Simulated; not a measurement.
# HfCl (sextet): correlated methods under varied settings at distance Hf1–Cl2 = 3.106 Å, part 2 of 2

Gaussian basis; the settings change from run to run. Earlier steps stand in the parts before.

### Step 5. BCCD(T) on ROHF/def2-SVP

in.yaml reads:

```yaml
crystal:
  periodic: [false, false, false]
  atoms:
    - {symbol: Hf, position_ang: [0.000000, 0.000000, 0.000000]}
    - {symbol: Cl, position_ang: [0.000000, 0.000000, 3.105600]}
basis:
  gaussian: {orbitals: def2-SVP}
magnetization: {spin_polarized: false, initial_magnetization: 5}
correlation: {method: bccd_t, electrons: outside_noble_gas}
scf: {lower_state_search: light}
```

On the command line:

```bash
$ dft run in.yaml --threads 1 --pin off --events-out ev --progress --plain --max-ram 2393MiB
```

Output:

```text
Functional definition: HF
  name "HF"
  cite "Fock, Z. Phys. 61, 126 (1930) doi:10.1007/BF01340294"
  parent pbe
  exchange = exact_x
  correlation = 0
482 factors; integrals over basis functions are off by at most 3.8e-4 eV
mean field evaluation 1: about -13784.8253 eV, gradient 1.0e1 eV
mean field evaluation 2: about -13784.8306 eV, gradient 1.0e1 eV
mean field evaluation 4: about -13785.8405 eV, gradient 1.2e0 eV
mean field evaluation 8: about -13786.0147 eV, gradient 6.5e-1 eV
mean field evaluation 16: about -13786.1294 eV, gradient 2.5e-1 eV
mean field evaluation 32: about -13786.1349 eV, gradient 1.9e-1 eV
mean field evaluation 64: about -13786.1563 eV, gradient 1.3e-1 eV
mean field evaluation 96: about -13786.1424 eV, gradient 3.5e0 eV
mean field evaluation 128: about -13786.1639 eV, gradient 8.5e-3 eV
mean field evaluation 160: about -13786.2620 eV, gradient 7.4e-3 eV
mean field evaluation 192: about -13786.1638 eV, gradient 4.2e-2 eV
mean field evaluation 224: about -13786.2620 eV, gradient 2.7e-3 eV
mean field evaluation 256: about -13786.2614 eV, gradient 1.1e-6 eV
mean field evaluation 288: about -13785.9812 eV, gradient 3.2e-1 eV
mean field evaluation 320: about -13786.2571 eV, gradient 1.0e0 eV
mean field evaluation 352: about -13786.2609 eV, gradient 8.1e-2 eV
mean field evaluation 384: about -13785.9745 eV, gradient 6.9e-1 eV
mean field evaluation 416: about -13786.2549 eV, gradient 1.0e0 eV
mean field evaluation 448: about -13786.2614 eV, gradient 3.0e-3 eV
mean field evaluation 480: about -13785.5881 eV, gradient 1.1e0 eV
mean field evaluation 512: about -13786.1307 eV, gradient 9.1e-2 eV
mean field evaluation 544: about -13786.2614 eV, gradient 1.2e-2 eV
mean field evaluation 576: about -13785.9487 eV, gradient 9.4e-1 eV
mean field evaluation 608: about -13785.6705 eV, gradient 6.6e-2 eV
mean field evaluation 640: about -13785.7029 eV, gradient 2.0e-1 eV
mean field evaluation 672: about -13786.0461 eV, gradient 6.1e-1 eV
mean field evaluation 704: about -13785.6593 eV, gradient 4.0e-1 eV
mean field evaluation 736: about -13785.5910 eV, gradient 1.8e0 eV
mean field evaluation 768: about -13786.1006 eV, gradient 6.6e-1 eV
mean field evaluation 800: about -13785.4933 eV, gradient 1.6e-3 eV
mean field evaluation 832: about -13785.6014 eV, gradient 1.9e-3 eV
mean field evaluation 864: about -13785.9798 eV, gradient 4.0e-1 eV
mean field evaluation 896: about -13785.9774 eV, gradient 2.8e-1 eV
mean field evaluation 928: about -13785.9536 eV, gradient 1.3e-2 eV
mean field evaluation 960: about -13786.2620 eV, gradient 1.6e-3 eV
mean field evaluation 992: about -13786.0502 eV, gradient 1.0e0 eV
mean field evaluation 1024: about -13786.1636 eV, gradient 5.7e-2 eV
mean field evaluation 1056: about -13785.9792 eV, gradient 6.7e-3 eV
mean field evaluation 1088: about -13786.1213 eV, gradient 2.2e-1 eV
mean field evaluation 1120: about -13785.8002 eV, gradient 6.3e0 eV
mean field evaluation 1152: about -13785.9146 eV, gradient 8.4e-3 eV
mean field evaluation 1184: about -13785.9254 eV, gradient 1.1e-3 eV
mean field evaluation 1216: about -13786.1309 eV, gradient 1.9e-4 eV
mean field evaluation 1248: about -13785.8408 eV, gradient 1.7e-1 eV
mean field evaluation 1280: about -13785.8407 eV, gradient 6.6e-3 eV
mean field evaluation 1312: about -13786.2614 eV, gradient 5.2e-4 eV
mean field evaluation 1344: about -13785.9586 eV, gradient 3.7e-1 eV
mean field evaluation 1376: about -13785.5524 eV, gradient 1.4e-1 eV
mean field evaluation 1408: about -13785.7062 eV, gradient 9.8e-2 eV
mean field evaluation 1440: about -13785.5261 eV, gradient 3.0e-1 eV
mean field evaluation 1472: about -13785.6699 eV, gradient 5.1e-2 eV
mean field evaluation 1504: about -13786.2611 eV, gradient 1.9e-1 eV
mean field evaluation 1536: about -13785.6145 eV, gradient 1.3e-1 eV
mean field evaluation 1568: about -13785.4048 eV, gradient 6.7e-4 eV
mean field evaluation 1600: about -13785.5021 eV, gradient 1.3e-1 eV
mean field evaluation 1632: about -13785.5798 eV, gradient 2.0e-4 eV
mean field evaluation 1664: about -13785.4202 eV, gradient 3.8e-1 eV
mean field evaluation 1696: about -13785.4919 eV, gradient 2.0e0 eV
mean field evaluation 1728: about -13786.1524 eV, gradient 1.1e-1 eV
mean field evaluation 1760: about -13786.1309 eV, gradient 1.9e-2 eV
mean field evaluation 1792: about -13785.5467 eV, gradient 1.6e-1 eV
mean field evaluation 1824: about -13785.7064 eV, gradient 1.0e-1 eV
mean field evaluation 1856: about -13785.4902 eV, gradient 1.1e0 eV
mean field evaluation 1888: about -13785.9254 eV, gradient 3.9e-4 eV
mean field evaluation 1920: about -13786.2494 eV, gradient 3.1e-1 eV
mean field evaluation 1952: about -13785.5078 eV, gradient 1.0e0 eV
mean field evaluation 1984: about -13785.5523 eV, gradient 7.5e-1 eV
mean field evaluation 2016: about -13785.9758 eV, gradient 3.3e-1 eV
mean field evaluation 2048: about -13785.4879 eV, gradient 1.4e-1 eV
mean field evaluation 2080: about -13785.9146 eV, gradient 1.1e-2 eV
mean field evaluation 2112: about -13785.4338 eV, gradient 2.0e-1 eV
mean field evaluation 2144: about -13785.2668 eV, gradient 6.0e0 eV
mean field evaluation 2176: about -13786.2620 eV, gradient 6.3e-3 eV
mean field evaluation 2208: about -13786.2614 eV, gradient 7.1e-4 eV
mean field evaluation 2240: about -13785.5493 eV, gradient 9.4e-2 eV
mean field evaluation 2272: about -13785.5574 eV, gradient 1.7e-1 eV
mean field evaluation 2304: about -13786.1638 eV, gradient 1.6e-1 eV
mean field evaluation 2336: about -13785.9254 eV, gradient 9.4e-1 eV
mean field evaluation 2368: about -13785.4388 eV, gradient 4.0e0 eV
mean field evaluation 2400: about -13786.1185 eV, gradient 2.6e-1 eV
mean field evaluation 2432: about -13785.3626 eV, gradient 4.0e0 eV
mean field evaluation 2464: about -13786.1485 eV, gradient 2.9e-1 eV
mean field evaluation 2496: about -13785.9396 eV, gradient 1.1e-1 eV
mean field evaluation 2528: about -13785.9615 eV, gradient 2.9e-1 eV
mean field evaluation 2560: about -13784.1801 eV, gradient 8.0e0 eV
mean field evaluation 2592: about -13785.4947 eV, gradient 3.4e-4 eV
mean field evaluation 2624: about -13785.4032 eV, gradient 5.1e-1 eV
mean field evaluation 2656: about -13785.8313 eV, gradient 1.7e0 eV
mean field evaluation 2688: about -13785.7927 eV, gradient 5.9e-1 eV
mean field evaluation 2720: about -13785.4447 eV, gradient 4.2e-1 eV
mean field evaluation 2752: about -13785.8407 eV, gradient 6.2e-4 eV
mean field evaluation 2784: about -13784.9198 eV, gradient 4.5e-1 eV
mean field evaluation 2816: about -13785.0293 eV, gradient 5.0e0 eV
mean field evaluation 2848: about -13785.6510 eV, gradient 6.4e-4 eV
mean field evaluation 2880: about -13784.9875 eV, gradient 4.2e-4 eV
mean field -13786.26200210 eV, -506.6357839131 hartree, gradient 1.6e-6 eV, S^2 8.750000; 48 other end points of the search recorded, 0 dependent functions left out
mean field evaluation 2912: about -13786.4842 eV, gradient 2.5e-2 eV
mean field evaluation 2944: about -13786.3831 eV, gradient 2.4e-2 eV
mean field evaluation 2976: about -13786.4847 eV, gradient 2.2e-2 eV
mean field evaluation 3008: about -13786.4805 eV, gradient 1.3e0 eV
mean field evaluation 3040: about -13786.1839 eV, gradient 5.8e-1 eV
mean field evaluation 3072: about -13786.3951 eV, gradient 4.6e-2 eV
mean field evaluation 3104: about -13785.8329 eV, gradient 1.2e0 eV
mean field evaluation 3136: about -13785.8655 eV, gradient 8.3e-2 eV
mean field evaluation 3168: about -13786.4842 eV, gradient 3.0e-2 eV
determinant -13786.26200210 eV, -506.6357839131 hartree, with singles and doubles -13790.65185590 eV, -506.7971080647 hartree
determinant -13786.26140022 eV, -506.6357617945 hartree, with singles and doubles -13790.65153992 eV, -506.7970964528 hartree
determinant -13786.16390097 eV, -506.6321787633 hartree, with singles and doubles -13790.56198817 eV, -506.7938054866 hartree
determinant -13786.13089795 eV, -506.6309659247 hartree, with singles and doubles -13790.52875143 eV, -506.7925840589 hartree
determinant -13785.97921539 eV, -506.6253916932 hartree, with singles and doubles -13790.41905096 eV, -506.7885526411 hartree
determinant -13785.95356572 eV, -506.6244490852 hartree, with singles and doubles -13790.32835383 eV, -506.7852195829 hartree
determinant -13785.92543484 eV, -506.6234152944 hartree, with singles and doubles -13790.39675633 eV, -506.7877333286 hartree
determinant -13785.91459628 eV, -506.6230169848 hartree, with singles and doubles -13790.36326991 eV, -506.7865027254 hartree
determinant -13785.84074368 eV, -506.6203029519 hartree, with singles and doubles -13790.21830794 eV, -506.7811754712 hartree
determinant -13785.70681584 eV, -506.6153811943 hartree, with singles and doubles -13789.81608347 eV, -506.7663939944 hartree
determinant -13785.66980868 eV, -506.6140212065 hartree, with singles and doubles -13789.76826928 eV, -506.7646368555 hartree
determinant -13785.65096982 eV, -506.6133288910 hartree, with singles and doubles -13790.09367522 eV, -506.7765953031 hartree
determinant -13785.61453800 eV, -506.6119900464 hartree, with singles and doubles -13789.72881576 eV, -506.7631869654 hartree
determinant -13785.60143168 eV, -506.6115083978 hartree, with singles and doubles -13789.71264445 eV, -506.7625926807 hartree
determinant -13785.57977884 eV, -506.6107126707 hartree, with singles and doubles -13790.13763231 eV, -506.7782106966 hartree
determinant -13785.54632609 eV, -506.6094833050 hartree, with singles and doubles -13789.68068322 eV, -506.7614181271 hartree
determinant -13785.51654894 eV, -506.6083890150 hartree, with singles and doubles -13789.76912045 eV, -506.7646681353 hartree
determinant -13785.50308287 eV, -506.6078941457 hartree, with singles and doubles -13790.06007583 eV, -506.7753605483 hartree
determinant -13785.49473940 eV, -506.6075875291 hartree, with singles and doubles -13789.64296788 eV, -506.7600321137 hartree
determinant -13785.49328545 eV, -506.6075340975 hartree, with singles and doubles -13789.70816881 eV, -506.7624282037 hartree
determinant -13785.48796593 eV, -506.6073386086 hartree, with singles and doubles -13789.58129661 eV, -506.7577657365 hartree
determinant -13785.44166708 eV, -506.6056371571 hartree, with singles and doubles -13789.97480888 eV, -506.7722270457 hartree
determinant -13785.41632924 eV, -506.6047060087 hartree, with singles and doubles -13789.63465706 eV, -506.7597266970 hartree
determinant -13785.41615106 eV, -506.6046994608 hartree, with singles and doubles -13789.51345719 eV, -506.7552726837 hartree
determinant -13785.40484771 eV, -506.6042840702 hartree, with singles and doubles -13789.66460300 eV, -506.7608271900 hartree
determinant -13785.17332998 eV, -506.5957759507 hartree, with singles and doubles -13789.70900695 eV, -506.7624590050 hartree
determinant -13785.00155550 eV, -506.5894633548 hartree, with singles and doubles -13789.21112517 eV, -506.7441621870 hartree
determinant -13784.98751396 eV, -506.5889473379 hartree, with singles and doubles -13789.12477936 eV, -506.7409890369 hartree
determinant -13784.92357402 eV, -506.5865975886 hartree, with singles and doubles -13789.19163255 eV, -506.7434458464 hartree
determinant -13786.26200210 eV, -506.6357839131 hartree, with singles and doubles -13790.65224087 eV, -506.7971222123 hartree
determinant -13786.26140022 eV, -506.6357617945 hartree, with singles and doubles -13790.65193766 eV, -506.7971110695 hartree
determinant -13786.16390097 eV, -506.6321787633 hartree, with singles and doubles -13790.56594193 eV, -506.7939507845 hartree
determinant -13786.13089795 eV, -506.6309659247 hartree, with singles and doubles -13790.53348637 eV, -506.7927580646 hartree
determinant -13785.97921539 eV, -506.6253916932 hartree, with singles and doubles -13790.43752738 eV, -506.7892316370 hartree
determinant -13785.95356572 eV, -506.6244490852 hartree, with singles and doubles -13790.32887068 eV, -506.7852385769 hartree
determinant -13785.92543484 eV, -506.6234152944 hartree, with singles and doubles -13790.41594391 eV, -506.7884384592 hartree
determinant -13785.91459628 eV, -506.6230169848 hartree, with singles and doubles -13790.38627026 eV, -506.7873479726 hartree
determinant -13785.84074368 eV, -506.6203029519 hartree, with singles and doubles -13790.22015406 eV, -506.7812433148 hartree
determinant -13785.57977884 eV, -506.6107126707 hartree, with singles and doubles -13790.22624225 eV, -506.7814670516 hartree
9 core orbitals not correlated: weight in the atoms' cores, before any rotation towards them, 1.000 or more for the frozen orbitals, at most 0.000 for the correlated occupied ones
reference -13786.26200210 eV, -506.6357839131 hartree; 8, 3 occupied and 33, 38 virtual orbitals, 482 factors
second order -3.69959913 eV of doubles, -0.07463519 eV of singles
cycle   1  -4.39109770 eV  change   -8.6e-4 eV  update   1.9e-3
cycle   2  -4.39041618 eV  change    6.8e-4 eV  update   4.1e-4
cycle   3  -4.39024242 eV  change    1.7e-4 eV  update   1.7e-4
cycle   4  -4.39020784 eV  change    3.5e-5 eV  update   9.2e-5
cycle   5  -4.39020728 eV  change    5.6e-7 eV  update   6.0e-5
cycle   6  -4.39021408 eV  change   -6.8e-6 eV  update   3.2e-5
cycle   7  -4.39020848 eV  change    5.6e-6 eV  update   1.7e-5
cycle   8  -4.39020585 eV  change    2.6e-6 eV  update   9.1e-6
perturbative correction -0.05177552 eV, -0.0019027153 hartree
Total energy: -13790.70398347 eV, -506.7990237177 hartree
```

It took 49 s on 1 thread of Arm Neoverse V1, shared host.

From the report: correlation -4.4420 eV; largest double amplitude 0.05.

### Step 6. BCCD(T)/def2-SVP

Changes to in.yaml since step 5:

```diff
@@ -8,3 +8,4 @@
 magnetization: {spin_polarized: false, initial_magnetization: 5}
-correlation: {method: bccd_t, electrons: outside_noble_gas}
-scf: {lower_state_search: light}
+hamiltonian: {xc: {name: PBE0}}
+correlation: {method: bccd_t, electrons: valence}
+accuracy: high
```

Launched as before.

Output:

```text
Functional definition: PBE0
  name "PBE0"
  cite "Adamo & Barone, J. Chem. Phys. 110, 6158 (1999) doi:10.1063/1.478522"
  cite "Perdew, Burke & Ernzerhof, Phys. Rev. Lett. 77, 3865 (1996) doi:10.1103/PhysRevLett.77.3865"
  parent pbe
  parameter a = 0.25
  parameter kappa = 0.804
  parameter beta = 0.06672455060314922
  exchange = (1 - a)*pbe_x(kappa = kappa, mu = beta*pi^2/3) + a*exact_x
  correlation = pbe_c(beta = beta)
909 factors; integrals over basis functions are off by at most 3.5e-9 eV
mean field evaluation 1: about -13812.2201 eV, gradient 1.4e1 eV
mean field evaluation 2: about -13812.2408 eV, gradient 1.4e1 eV
mean field evaluation 4: about -13812.9306 eV, gradient 8.2e0 eV
mean field evaluation 8: about -13813.4312 eV, gradient 7.3e-1 eV
mean field evaluation 16: about -13813.4434 eV, gradient 2.3e-2 eV
mean field evaluation 32: about -13813.4434 eV, gradient 4.9e-6 eV
mean field evaluation 64: about -13813.5708 eV, gradient 4.5e-2 eV
mean field evaluation 96: about -13813.4434 eV, gradient 2.8e-8 eV
mean field evaluation 128: about -13813.5697 eV, gradient 2.0e-1 eV
mean field evaluation 160: about -13812.3189 eV, gradient 2.7e0 eV
mean field -13813.57090225 eV, -507.6393674829 hartree, gradient 2.8e-8 eV, S^2 8.750000; 10 other end points of the search recorded, 0 dependent functions left out
mean field evaluation 192: about -13786.0723 eV, gradient 7.5e-1 eV
mean field evaluation 224: about -13786.4844 eV, gradient 3.5e-2 eV
mean field evaluation 256: about -13786.4289 eV, gradient 1.3e0 eV
mean field evaluation 288: about -13786.4381 eV, gradient 2.5e-1 eV
mean field evaluation 320: about -13785.8300 eV, gradient 1.1e0 eV
mean field evaluation 352: about -13786.1733 eV, gradient 1.0e0 eV
mean field evaluation 384: about -13786.4844 eV, gradient 2.6e-4 eV
mean field evaluation 416: about -13785.1646 eV, gradient 1.4e0 eV
mean field evaluation 448: about -13786.1779 eV, gradient 1.0e-3 eV
mean field evaluation 480: about -13786.4848 eV, gradient 1.2e-3 eV
5 core orbitals not correlated: weight in the atoms' cores, before any rotation towards them, 1.000 or more for the frozen orbitals, at most 0.000 for the correlated occupied ones
reference -13786.09003800 eV, -506.6294643492 hartree; 12, 7 occupied and 33, 38 virtual orbitals, 909 factors
second order -6.87073675 eV of doubles, -0.26239743 eV of singles
cycle   1  -7.48702359 eV  change   -3.5e-1 eV  update   4.5e-2
cycle   2  -7.60109439 eV  change   -1.1e-1 eV  update   1.4e-2
cycle   3  -7.61863847 eV  change   -1.8e-2 eV  update   6.3e-3
cycle   4  -7.61873592 eV  change   -9.7e-5 eV  update   3.6e-3
cycle   5  -7.61783392 eV  change    9.0e-4 eV  update   2.2e-3
cycle   6  -7.61772104 eV  change    1.1e-4 eV  update   1.3e-3
cycle   7  -7.61788021 eV  change   -1.6e-4 eV  update   6.9e-4
cycle   8  -7.61797520 eV  change   -9.5e-5 eV  update   3.2e-4
cycle   9  -7.61796130 eV  change    1.4e-5 eV  update   2.1e-4
cycle  10  -7.61792374 eV  change    3.8e-5 eV  update   1.4e-4
cycle  11  -7.61791712 eV  change    6.6e-6 eV  update   1.0e-4
cycle  12  -7.61790801 eV  change    9.1e-6 eV  update   7.5e-5
cycle  13  -7.61791964 eV  change   -1.2e-5 eV  update   5.4e-5
cycle  14  -7.61791395 eV  change    5.7e-6 eV  update   3.6e-5
cycle  15  -7.61790363 eV  change    1.0e-5 eV  update   2.3e-5
cycle  16  -7.61790479 eV  change   -1.2e-6 eV  update   1.5e-5
cycle  17  -7.61790760 eV  change   -2.8e-6 eV  update   1.0e-5
cycle  18  -7.61790859 eV  change   -9.9e-7 eV  update   6.7e-6
cycle  19  -7.61790803 eV  change    5.6e-7 eV  update   4.1e-6
cycle  20  -7.61790773 eV  change    3.1e-7 eV  update   2.6e-6
cycle  21  -7.61790793 eV  change   -2.0e-7 eV  update   1.5e-6
cycle  22  -7.61790802 eV  change   -9.6e-8 eV  update   9.4e-7
cycle  23  -7.61790799 eV  change    3.6e-8 eV  update   6.3e-7
cycle  24  -7.61790791 eV  change    7.2e-8 eV  update   4.6e-7
cycle  25  -7.61790795 eV  change   -3.6e-8 eV  update   3.3e-7
cycle  26  -7.61790797 eV  change   -1.6e-8 eV  update   2.4e-7
cycle  27  -7.61790797 eV  change   -6.8e-9 eV  update   1.9e-7
cycle  28  -7.61790798 eV  change   -6.8e-9 eV  update   1.4e-7
cycle  29  -7.61790797 eV  change    1.0e-8 eV  update   1.1e-7
cycle  30  -7.61790802 eV  change   -5.0e-8 eV  update   7.8e-8
cycle  31  -7.61790799 eV  change    2.5e-8 eV  update   5.7e-8
cycle  32  -7.61790801 eV  change   -1.2e-8 eV  update   3.9e-8
cycle  33  -7.61790799 eV  change    1.9e-8 eV  update   2.8e-8
cycle  34  -7.61790799 eV  change   -4.4e-9 eV  update   2.1e-8
cycle  35  -7.61790800 eV  change   -5.0e-9 eV  update   1.6e-8
cycle  36  -7.61790803 eV  change   -3.6e-8 eV  update   6.4e-8
cycle  37  -7.61790805 eV  change   -1.5e-8 eV  update   2.2e-8
cycle  38  -7.61790804 eV  change    2.0e-9 eV  update   1.0e-8
cycle  39  -7.61790804 eV  change    2.8e-9 eV  update   5.9e-9
cycle  40  -7.61790804 eV  change   5.8e-10 eV  update   3.1e-9
cycle  41  -7.61790804 eV  change   3.5e-10 eV  update   1.7e-9
perturbative correction -0.12407219 eV, -0.0045595690 hartree
Total energy: -13793.83201824 eV, -506.9139768751 hartree
```

It took 1.9 min on 1 thread of Arm Neoverse V1, shared host.

From the report: correlation -7.7420 eV; largest double amplitude 0.05.

### Step 7. The runs in one table

```tsv
level	correlated	functions	energy (eV)	time
HF/def2-SVP		50	-13786.2620	4.9 s
CASSCF(5,8)/def2-SVP (mean of several states)		50	-13786.1954	30 s
BCCD on ROHF/def2-SVP	outside noble gas	50	-13790.6522	57 s
BCCD(T) on ROHF/def2-SVP	outside noble gas	50	-13790.7040	49 s
BCCD(T)/def2-SVP (on PBE0 orbitals)	valence	50	-13793.8320	1.9 min
```

### Step 8. Outcome

This closing draws on all 2 parts.

| quantity | value |
| --- | --- |
| runs | 5 |
| quickest | HF/def2-SVP, 4.9 s |
| slowest | BCCD(T)/def2-SVP (on PBE0 orbitals), 1.9 min |

What this shows: Total energies in different bases, with other cores or another treatment of relativity can't be set against each other. BCCD(T)/def2-SVP (on PBE0 orbitals) took 23 times as long as HF/def2-SVP; the jobs differ in more than the method.
